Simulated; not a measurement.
# LiMg: a listed cell, distorted in several ways

How do energy, forces, pressure and gap of LiMg change under moves of single atoms, further strains and shifts, swapped elements? Each case is one self-consistent run.

Program: an electronic-structure code. Level of theory: DFT PBEsol, scalar-relativistic, plane waves, PAW. These are calculated values, not measurements.

## 1. The structure to begin with

The structure is trigonal, space group R-3m (No. 166). The conventional cell has a = 3.092 Å, b = 3.092 Å, c = 15.243 Å, α = 90.00°, β = 90.00°, γ = 120.00°. Li (site symmetry -3m) is surrounded by 6 Li at 3.09 Å and 6 Mg at 3.10 Å. Around Mg (site symmetry -3m) lie 6 Mg at 3.09 Å and 6 Li at 3.10 Å.

Coordinates:

```cif
data_structure
_symmetry_space_group_name_H-M 'R-3m:H'
_symmetry_Int_Tables_number 166
_cell_length_a 3.0915
_cell_length_b 3.0915
_cell_length_c 15.2432
_cell_angle_alpha 90.000
_cell_angle_beta 90.000
_cell_angle_gamma 120.000
_cell_volume 126.17
loop_
_atom_site_label
_atom_site_type_symbol
_atom_site_symmetry_multiplicity
_atom_site_Wyckoff_symbol
_atom_site_fract_x
_atom_site_fract_y
_atom_site_fract_z
_atom_site_occupancy
Li1 Li 3 a 0.00000 0.00000 0.00000 1
Mg1 Mg 3 b 0.66667 0.33333 0.83333 1
```

The structure comes from the Materials Project (structure only).

## 2. Substitution of an element, cell strained: Mg → Ca, first probe

What differs from the listed cell: Ca takes all sites of Mg, and lengths are scaled by 1.078 as a first guess of the size; strain xx, yy, zz, yz, xz, xy = -0.9, -0.9, -0.9, +0.0, +0.0, +0.0 %.

File input.yaml:

```yaml
crystal:
  lattice:
    - [1.6514752075, 0.9534796556, 5.4285790623]
    - [-1.6514752075, 0.9534796556, 5.4285790623]
    - [0.0, -1.9069593113, 5.4285790623]
  atoms:
    - { symbol: Li, position: [0.0, 0.0, 0.0] }
    - { symbol: Ca, position: [0.5, 0.5, 0.5] }
basis:
  ecutwfc: 420
kpoints:
  mp_grid: { grid: [6, 6, 6] }
hamiltonian:
  xc: pbesol
scf:
  occupations: { method: gaussian, width: 0.1 }
output:
  forces: true
  stress: true
  eigenvalues: true
```

On the command line:

```console
dft run input.yaml --threads 1 --pin off --max-ram 1331MiB --backend cpu --events-out ev --progress --plain --runs-dir out
```

The program printed (excerpt; [...] marks lines left out):

```text
Warning: RAYON_NUM_THREADS=1 ignored (pool sized by the plan → 1); use --threads N
[...]
Pseudopotentials: kind: paw
Pseudopotential: Li, paw, valence charge 3, recommended cutoff 420 eV (normal), Li.paw
Pseudopotential: Ca, paw, valence charge 10, recommended cutoff 420 eV (normal), Ca.paw
Functional definition: PBEsol
[...]
Crystal: 2 atoms, lattice volume = 51.289 Å³
Basis set: ecut = 420 eV, 1033 PW (Γ), FFT grids on a1−a3, a2−a3, a3, exchange–correlation on 48×48×80 points (8 copies of the dense FFT grid, shifted against one another)
Bands: 11, of which v1, the nominal top of the filled ones, is band 7 counted from 1 (6 counted from 0)
Symmetry: 12 space group operations
Space group: R-3m (ITA 166), of the structure as read, at distance tolerance 3.7e-5 Å
k-points: 32 of 216
[...]
SCF iter   1: F=—  HF=-1996.272352 eV  |F-HF|=—  |Δ(HF+E_count)|=         —  Δρ=2.71e-3  dr2=3.66e-3  ethr=1.77e-3  ⟨swp⟩=7.0  Hψ=2804  notcnv=0
[...]
SCF iter   7: F=-1996.272302 eV  HF=-1996.272302 eV  |F-HF|=4.72e-9  |Δ(HF+E_count)|=   2.91e-8  Δρ=1.53e-6  dr2=6.06e-9  ethr=7.69e-10  ⟨swp⟩=3.3  Hψ=885  notcnv=0
[...]
SCF converged after 7 iterations
Free energy (F): -1996.272302 eV
[...]
E sigma→0 (E₀):  -1996.265551 eV
Entropy (-TS):   -0.013504 eV (-6.752 meV/atom)
Fermi energy:    4.752080 eV
[...]
--- Forces (eV/Å), atoms counted from 1 ---
  atom   1  Li    -0.00000000     0.00000000    -0.00000000
  atom   2  Ca    -0.00000000     0.00000000     0.00000000
[...]
--- Stress (GPa, compression-positive) ---
        6.854268       0.000000       0.000000
        0.000000       6.854268       0.000000
        0.000000       0.000000       2.697709
  P = ⅓ Tr σ = 5.4687 GPa (54.687 kbar)
--- Band table (eV; the first three rows and the last of 32) ---
  k-point 0: bands = ["-40.9693", "-36.4667", "-17.5494", "-17.3220", "-17.3220", "0.6510", "4.5407", "4.9158", "7.6692", "7.6692", "9.4758"]
[...]
```

Wall time 0.76 s (1 thread of an x86-64 CPU, shared host); peak memory 0.32 GiB.

## 3. One element swapped, cell strained: Mg → Ca

Edit input.yaml of step 2 so:

```diff
@@ -11,3 +11,3 @@
 kpoints:
-  mp_grid: { grid: [6, 6, 6] }
+  mp_grid: { grid: [15, 15, 15] }
 hamiltonian:
```

On the command line:

```console
dft run input.yaml --threads 1 --pin off --max-ram 1331MiB --backend cpu --events-out ev --progress --plain --runs-dir out
```

The program printed (excerpt; [...] marks lines left out):

```text
Warning: RAYON_NUM_THREADS=1 ignored (pool sized by the plan → 1); use --threads N
[...]
[... 4 set-up lines as earlier in the session ...]
[...]
Crystal: 2 atoms, lattice volume = 51.289 Å³
Basis set: ecut = 420 eV, 1033 PW (Γ), FFT grids on a1−a3, a2−a3, a3, exchange–correlation on 48×48×80 points (8 copies of the dense FFT grid, shifted against one another)
Bands: 11, of which v1, the nominal top of the filled ones, is band 7 counted from 1 (6 counted from 0)
[... 2 set-up lines as earlier in the session ...]
k-points: 344 of 3375
[...]
SCF iter   1: F=—  HF=-1996.263904 eV  |F-HF|=—  |Δ(HF+E_count)|=         —  Δρ=2.70e-3  dr2=3.37e-3  ethr=1.77e-3  ⟨swp⟩=6.7  Hψ=30102  notcnv=0
[...]
SCF iter   8: F=-1996.263262 eV  HF=-1996.263262 eV  |F-HF|=2.56e-9  |Δ(HF+E_count)|=   4.49e-8  Δρ=1.15e-6  dr2=3.32e-9  ethr=7.69e-10  ⟨swp⟩=3.9  Hψ=10435  notcnv=0
[...]
SCF converged after 8 iterations
Free energy (F): -1996.263262 eV
[...]
E sigma→0 (E₀):  -1996.258498 eV
Entropy (-TS):   -0.009529 eV (-4.765 meV/atom)
Fermi energy:    4.813130 eV
[...]
--- Forces (eV/Å), atoms counted from 1 ---
  atom   1  Li     0.00000000    -0.00000000     0.00000000
  atom   2  Ca     0.00000000    -0.00000000    -0.00000000
[...]
--- Stress (GPa, compression-positive) ---
        6.877143       0.000000       0.000000
        0.000000       6.877143       0.000000
       -0.000000       0.000000       2.370837
  P = ⅓ Tr σ = 5.3750 GPa (53.750 kbar)
--- Band table (eV; the first three rows and the last of 344) ---
  k-point 0: bands = ["-40.9830", "-36.4509", "-17.5386", "-17.3047", "-17.3047", "0.6531", "4.5450", "4.9155", "7.6837", "7.6837", "9.4865"]
[...]
```

Wall time 5 s (1 thread of an x86-64 CPU, shared host); peak memory 0.49 GiB.

## 4. A change within a subgroup

Against the listed cell: strain xx, yy, zz, yz, xz, xy = +0.3, +0.7, -8.5, -1.5, +2.6, +0.4 %; atoms moved by 0.06 Å root mean square, at most 0.06 Å.

File input.yaml:

```yaml
crystal:
  lattice:
    - [1.6834208924, 0.8299661358, 4.6752322402]
    - [-1.4163045231, 0.8177237878, 4.5961207035]
    - [0.1229560003, -1.8728313421, 4.6752204777]
  atoms:
    - { symbol: Li, position: [-0.0194080417, 0.0, 0.0194080417] }
    - { symbol: Mg, position: [0.5194080417, 0.5, 0.4805919583] }
basis:
  ecutwfc: 420
kpoints:
  mp_grid: { grid: [14, 14, 14] }
hamiltonian:
  xc: pbesol
scf:
  occupations: { method: gaussian, width: 0.1 }
output:
  forces: true
  stress: true
  eigenvalues: true
```

On the command line:

```console
dft run input.yaml --threads 1 --pin off --max-ram 1331MiB --backend cpu --events-out ev --progress --plain --runs-dir out
```

The program printed (excerpt; [...] marks lines left out):

```text
Warning: 1 symmetry operations that the atoms keep within the bar at which the run's group was sought (crystal.symmetry.tolerance 1.0e-5, or twice it) were not taken beside the 1 unitary ones that the detection took (of a slab, those that keep its plane). If the more symmetric cell is [...]
Warning: RAYON_NUM_THREADS=1 ignored (pool sized by the plan → 1); use --threads N
[...]
[... 2 set-up lines as earlier in the session ...]
Pseudopotential: Mg, paw, valence charge 10, recommended cutoff 420 eV (normal), Mg.paw
[... 1 set-up line as earlier in the session ...]
[...]
Crystal: 2 atoms, lattice volume = 38.822 Å³
Basis set: ecut = 420 eV, 757 PW (Γ), FFT grids on a1−a2, a2−a3, a2, exchange–correlation on 48×48×72 points (8 copies of the dense FFT grid, shifted against one another)
Bands: 11, of which v1, the nominal top of the filled ones, is band 7 counted from 1 (6 counted from 0)
Symmetry: 1 space group operations
Space group: P1 (ITA 1), of the structure as read, at distance tolerance 3.4e-5 Å
k-points: 1376 of 2744 (time reversal used)
[...]
SCF iter   1: F=—  HF=-2115.059578 eV  |F-HF|=—  |Δ(HF+E_count)|=         —  Δρ=2.03e-3  dr2=9.77e-4  ethr=1.77e-3  ⟨swp⟩=5.0  Hψ=87987  notcnv=0
[...]
SCF iter   6: F=-2115.058037 eV  HF=-2115.058037 eV  |F-HF|=1.42e-9  |Δ(HF+E_count)|=   1.11e-8  Δρ=2.37e-6  dr2=1.19e-9  ethr=7.69e-10  ⟨swp⟩=5.0  Hψ=46366  notcnv=0
[...]
SCF converged after 6 iterations
Free energy (F): -2115.058037 eV
[...]
E sigma→0 (E₀):  -2115.055643 eV
Entropy (-TS):   -0.004788 eV (-2.394 meV/atom)
Fermi energy:    3.998188 eV
[...]
--- Forces (eV/Å), atoms counted from 1 ---
  atom   1  Li     0.05699112     0.09870479    -0.00000338
  atom   2  Mg    -0.05699233    -0.09870685     0.00000314
[...]
--- Stress (GPa, compression-positive) ---
        0.113983       0.711893      -0.885222
        0.711893       0.935804       0.510923
       -0.885222       0.510923       4.642485
  P = ⅓ Tr σ = 1.8974 GPa (18.974 kbar)
--- Band table (eV; the first three rows and the last of 1376) ---
  k-point 0: bands = ["-71.4911", "-41.5910", "-38.4422", "-38.4131", "-38.4102", "-1.9095", "3.6137", "5.9811", "15.8682", "16.3439", "16.6789"]
[...]
```

It took 19 s on 1 thread of an x86-64 CPU, shared host; peak memory 0.99 GiB.

Sizes of the forces (eV/Å): Li1 0.11, Mg2 0.11.

## 5. A single atom displaced

The change: atom 2 (Mg) moved by 0.04 Å.

File input.yaml:

```yaml
crystal:
  lattice:
    - [1.5457510101, 0.8924397618, 5.0810520986]
    - [-1.5457510101, 0.8924397618, 5.0810520986]
    - [0.0, -1.7848795236, 5.0810520986]
  atoms:
    - { symbol: Li, position: [0.0, 0.0, 0.0] }
    - { symbol: Mg, position: [0.5084039286, 0.5084039286, 0.4831921429] }
basis:
  ecutwfc: 420
kpoints:
  mp_grid: { grid: [15, 15, 15] }
hamiltonian:
  xc: pbesol
scf:
  occupations: { method: gaussian, width: 0.1 }
output:
  forces: true
  stress: true
  eigenvalues: true
```

On the command line:

```console
dft run input.yaml --threads 1 --pin off --max-ram 1331MiB --backend cpu --events-out ev --progress --plain --runs-dir out
```

The program printed (excerpt; [...] marks lines left out):

```text
Warning: RAYON_NUM_THREADS=1 ignored (pool sized by the plan → 1); use --threads N
[...]
[... 4 set-up lines as earlier in the session ...]
[...]
Crystal: 2 atoms, lattice volume = 42.056 Å³
Basis set: ecut = 420 eV, 821 PW (Γ), FFT grids on a1−a3, a2−a3, a3, exchange–correlation on 48×48×72 points (8 copies of the dense FFT grid, shifted against one another)
Bands: 11, of which v1, the nominal top of the filled ones, is band 7 counted from 1 (6 counted from 0)
Symmetry: 2 space group operations
Space group: Cm (ITA 8), of the structure as read, at distance tolerance 3.5e-5 Å
k-points: 904 of 3375 (time reversal used)
[...]
SCF iter   1: F=—  HF=-2115.119064 eV  |F-HF|=—  |Δ(HF+E_count)|=         —  Δρ=1.86e-3  dr2=1.04e-3  ethr=1.77e-3  ⟨swp⟩=5.0  Hψ=57578  notcnv=0
[...]
SCF iter   7: F=-2115.117532 eV  HF=-2115.117532 eV  |F-HF|=6.76e-9  |Δ(HF+E_count)|=   1.41e-7  Δρ=2.98e-6  dr2=7.24e-9  ethr=7.69e-10  ⟨swp⟩=5.3  Hψ=37323  notcnv=0
[...]
SCF converged after 7 iterations
Free energy (F): -2115.117532 eV
[...]
E sigma→0 (E₀):  -2115.115593 eV
Entropy (-TS):   -0.003879 eV (-1.940 meV/atom)
Fermi energy:    3.499998 eV
[...]
--- Forces (eV/Å), atoms counted from 1 ---
  atom   1  Li     0.00000000     0.01996888     0.00003213
  atom   2  Mg    -0.00000000    -0.01996895    -0.00003229
[...]
--- Stress (GPa, compression-positive) ---
        0.081119       0.000000      -0.000000
        0.000000       0.075294       0.008722
       -0.000000       0.008722      -0.708220
  P = ⅓ Tr σ = -0.1839 GPa (-1.839 kbar)
--- Band table (eV; the first three rows and the last of 904) ---
  k-point 0: bands = ["-72.0227", "-42.2595", "-38.9677", "-38.9443", "-38.9442", "-2.2279", "2.6151", "4.5815", "16.1181", "16.1186", "16.5363"]
[...]
```

Run time: 15 s. Hardware: 1 thread of an x86-64 CPU, shared host; peak memory 0.8 GiB.

## 6. A single atom displaced

The change: atom 2 (Mg) moved by 0.38 Å.

Edit input.yaml of step 5 so:

```diff
@@ -7,3 +7,3 @@
     - { symbol: Li, position: [0.0, 0.0, 0.0] }
-    - { symbol: Mg, position: [0.5084039286, 0.5084039286, 0.4831921429] }
+    - { symbol: Mg, position: [0.4777175532, 0.3852447041, 0.6180259321] }
 basis:
```

On the command line:

```console
dft run input.yaml --threads 1 --pin off --max-ram 1331MiB --backend cpu --events-out ev --progress --plain --runs-dir out
```

The program printed (excerpt; [...] marks lines left out):

```text
Warning: RAYON_NUM_THREADS=1 ignored (pool sized by the plan → 1); use --threads N
[...]
[... 4 set-up lines as earlier in the session ...]
[...]
Crystal: 2 atoms, lattice volume = 42.056 Å³
Basis set: ecut = 420 eV, 821 PW (Γ), FFT grids on a1−a3, a2−a3, a3, exchange–correlation on 48×48×72 points (8 copies of the dense FFT grid, shifted against one another)
Bands: 11, of which v1, the nominal top of the filled ones, is band 7 counted from 1 (6 counted from 0)
[... 1 set-up line as earlier in the session ...]
Space group: P1 (ITA 1), of the structure as read, at distance tolerance 3.5e-5 Å
k-points: 1688 of 3375 (time reversal used)
[...]
SCF iter   1: F=—  HF=-2115.081598 eV  |F-HF|=—  |Δ(HF+E_count)|=         —  Δρ=1.92e-3  dr2=1.34e-3  ethr=1.77e-3  ⟨swp⟩=5.0  Hψ=107607  notcnv=0
[...]
SCF iter   7: F=-2115.079966 eV  HF=-2115.079966 eV  |F-HF|=7.94e-9  |Δ(HF+E_count)|=   1.04e-7  Δρ=2.45e-6  dr2=9.84e-9  ethr=7.69e-10  ⟨swp⟩=5.7  Hψ=73056  notcnv=0
[...]
SCF converged after 7 iterations
Free energy (F): -2115.079966 eV
[...]
E sigma→0 (E₀):  -2115.077960 eV
Entropy (-TS):   -0.004012 eV (-2.006 meV/atom)
Fermi energy:    3.507257 eV
[...]
--- Forces (eV/Å), atoms counted from 1 ---
  atom   1  Li     0.04965492    -0.14675039    -0.20499513
  atom   2  Mg    -0.04965527     0.14675228     0.20493703
[...]
--- Stress (GPa, compression-positive) ---
       -0.214059       0.262616       0.306712
        0.262616       0.096481       0.604574
        0.306712       0.604574       0.081323
  P = ⅓ Tr σ = -0.0121 GPa (-0.121 kbar)
--- Band table (eV; the first three rows and the last of 1688) ---
  k-point 0: bands = ["-72.0325", "-42.2785", "-38.9795", "-38.9539", "-38.9527", "-2.2301", "2.6139", "4.5818", "15.9297", "16.0199", "16.4973"]
[...]
```

Wall time 29 s (1 thread of an x86-64 CPU, shared host); peak memory 1.2 GiB.

Sizes of the forces (eV/Å): Li1 0.26, Mg2 0.26.

## 7. Substitution of an element, cell strained: Mg → Zn, first probe

The change: Zn takes all sites of Mg, and lengths are scaled by 0.958 as a first guess of the size; strain xx, yy, zz, yz, xz, xy = +3.3, +3.3, +3.3, +0.0, +0.0, +0.0 %.

File input.yaml:

```yaml
crystal:
  lattice:
    - [1.5293134134, 0.8829495109, 5.0270199261]
    - [-1.5293134134, 0.8829495109, 5.0270199261]
    - [0.0, -1.7658990219, 5.0270199261]
  atoms:
    - { symbol: Li, position: [0.0, 0.0, 0.0] }
    - { symbol: Zn, position: [0.5, 0.5, 0.5] }
basis:
  ecutwfc: 420
kpoints:
  mp_grid: { grid: [9, 9, 9] }
hamiltonian:
  xc: pbesol
scf:
  occupations: { method: gaussian, width: 0.1 }
output:
  forces: true
  stress: true
  eigenvalues: true
```

On the command line:

```console
dft run input.yaml --threads 1 --pin off --max-ram 1331MiB --backend cpu --events-out ev --progress --plain --runs-dir out
```

The program printed (excerpt; [...] marks lines left out):

```text
Warning: RAYON_NUM_THREADS=1 ignored (pool sized by the plan → 1); use --threads N
[...]
[... 2 set-up lines as earlier in the session ...]
Pseudopotential: Zn, paw, valence charge 12, recommended cutoff 420 eV (normal), Zn.paw
[... 1 set-up line as earlier in the session ...]
[...]
Crystal: 2 atoms, lattice volume = 40.728 Å³
Basis set: ecut = 420 eV, 803 PW (Γ), FFT grids on a1−a3, a2−a3, a3, exchange–correlation on 48×48×72 points (8 copies of the dense FFT grid, shifted against one another)
Bands: 12, of which v1, the nominal top of the filled ones, is band 8 counted from 1 (7 counted from 0)
[... 1 set-up line as earlier in the session ...]
Space group: R-3m (ITA 166), of the structure as read, at distance tolerance 3.4e-5 Å
k-points: 85 of 729
[...]
SCF iter   1: F=—  HF=-3483.759455 eV  |F-HF|=—  |Δ(HF+E_count)|=         —  Δρ=2.71e-3  dr2=2.12e-3  ethr=1.77e-3  ⟨swp⟩=5.1  Hψ=5623  notcnv=0
[...]
SCF iter   7: F=-3483.757512 eV  HF=-3483.757512 eV  |F-HF|=2.75e-8  |Δ(HF+E_count)|=   7.54e-8  Δρ=1.34e-5  dr2=4.28e-8  ethr=6.67e-10  ⟨swp⟩=4.7  Hψ=3282  notcnv=0
[...]
SCF converged after 7 iterations
Free energy (F): -3483.757512 eV
[...]
E sigma→0 (E₀):  -3483.754738 eV
Entropy (-TS):   -0.005548 eV (-2.774 meV/atom)
Fermi energy:    3.922714 eV
[...]
--- Forces (eV/Å), atoms counted from 1 ---
  atom   1  Li    -0.00000000     0.00000000     0.00000000
  atom   2  Zn     0.00000000     0.00000000    -0.00000000
[...]
--- Stress (GPa, compression-positive) ---
       -6.024287       0.000000       0.000000
        0.000000      -6.024287       0.000000
        0.000000       0.000000      -7.296158
  P = ⅓ Tr σ = -6.4482 GPa (-64.482 kbar)
--- Band table (eV; the first three rows and the last of 85) ---
  k-point 0: bands = ["-42.0435", "-3.2434", "-2.8958", "-2.8958", "-2.7000", "-2.7000", "-2.5295", "3.0475", "5.2965", "16.5065", "16.5065", "18.2773"]
[...]
```

Wall time 1.3 s (1 thread of an x86-64 CPU, shared host); peak memory 0.37 GiB.

## 8. Substitution of an element, cell strained: Mg → Zn

Edit input.yaml of step 7 so:

```diff
@@ -11,3 +11,3 @@
 kpoints:
-  mp_grid: { grid: [9, 9, 9] }
+  mp_grid: { grid: [18, 18, 18] }
 hamiltonian:
```

On the command line:

```console
dft run input.yaml --threads 1 --pin off --max-ram 1331MiB --backend cpu --events-out ev --progress --plain --runs-dir out
```

The program printed (excerpt; [...] marks lines left out):

```text
Warning: RAYON_NUM_THREADS=1 ignored (pool sized by the plan → 1); use --threads N
[...]
[... 4 set-up lines as earlier in the session ...]
[...]
Crystal: 2 atoms, lattice volume = 40.728 Å³
Basis set: ecut = 420 eV, 803 PW (Γ), FFT grids on a1−a3, a2−a3, a3, exchange–correlation on 48×48×72 points (8 copies of the dense FFT grid, shifted against one another)
Bands: 12, of which v1, the nominal top of the filled ones, is band 8 counted from 1 (7 counted from 0)
[... 2 set-up lines as earlier in the session ...]
k-points: 580 of 5832
[...]
SCF iter   1: F=—  HF=-3483.746248 eV  |F-HF|=—  |Δ(HF+E_count)|=         —  Δρ=2.70e-3  dr2=1.72e-3  ethr=1.77e-3  ⟨swp⟩=5.1  Hψ=38382  notcnv=0
[...]
SCF iter   6: F=-3483.744477 eV  HF=-3483.744477 eV  |F-HF|=1.92e-8  |Δ(HF+E_count)|=   1.09e-7  Δρ=1.53e-5  dr2=8.25e-8  ethr=6.67e-10  ⟨swp⟩=3.9  Hψ=29075  notcnv=0
[...]
SCF converged after 6 iterations
Free energy (F): -3483.744477 eV
[...]
E sigma→0 (E₀):  -3483.742410 eV
Entropy (-TS):   -0.004133 eV (-2.067 meV/atom)
Fermi energy:    3.930572 eV
[...]
--- Forces (eV/Å), atoms counted from 1 ---
  atom   1  Li     0.00000000     0.00000000     0.00000000
  atom   2  Zn     0.00000000     0.00000000     0.00000000
[...]
--- Stress (GPa, compression-positive) ---
       -5.887391       0.000000       0.000000
        0.000000      -5.887391       0.000000
        0.000000       0.000000      -7.123521
  P = ⅓ Tr σ = -6.2994 GPa (-62.994 kbar)
--- Band table (eV; the first three rows and the last of 580) ---
  k-point 0: bands = ["-42.0371", "-3.2441", "-2.8976", "-2.8976", "-2.6978", "-2.6978", "-2.5284", "3.0485", "5.3000", "16.5075", "16.5075", "18.2786"]
[...]
```

Run time: 7.4 s. Hardware: 1 thread of an x86-64 CPU, shared host; peak memory 0.57 GiB.

## 9. All points side by side

```
step                                                case  energy (meV/atom)  pressure (GPa)  largest force (eV/Å)  gap on the mesh (eV)
   3         one element swapped, cell strained: Mg → Ca                n/a             5.4                  0.00                  0.00
   4                          a change within a subgroup               +0.0             1.9                  0.11                  0.00
   5                             a single atom displaced             -30.0*            -0.2                  0.02                  0.00
   6                             a single atom displaced             -11.2*             0.0                  0.26                  0.00
   8  substitution of an element, cell strained: Mg → Zn                n/a            -6.3                  0.00                  0.00
```

Energies are counted from step 4, with the smearing taken to zero; a star marks another k mesh, which can shift energies by itself, so starred rows don't rank against the others. Other atoms or functionals have another zero of energy (n/a). A gap of 0.00 means none on the mesh at this level.

What this shows: Among the distorted cells of the listed formula and level the largest force, 0.26 eV/Å, comes in step 6, shared by 2 atoms. The distorted cells of the listed formula and level show no gap on the mesh.
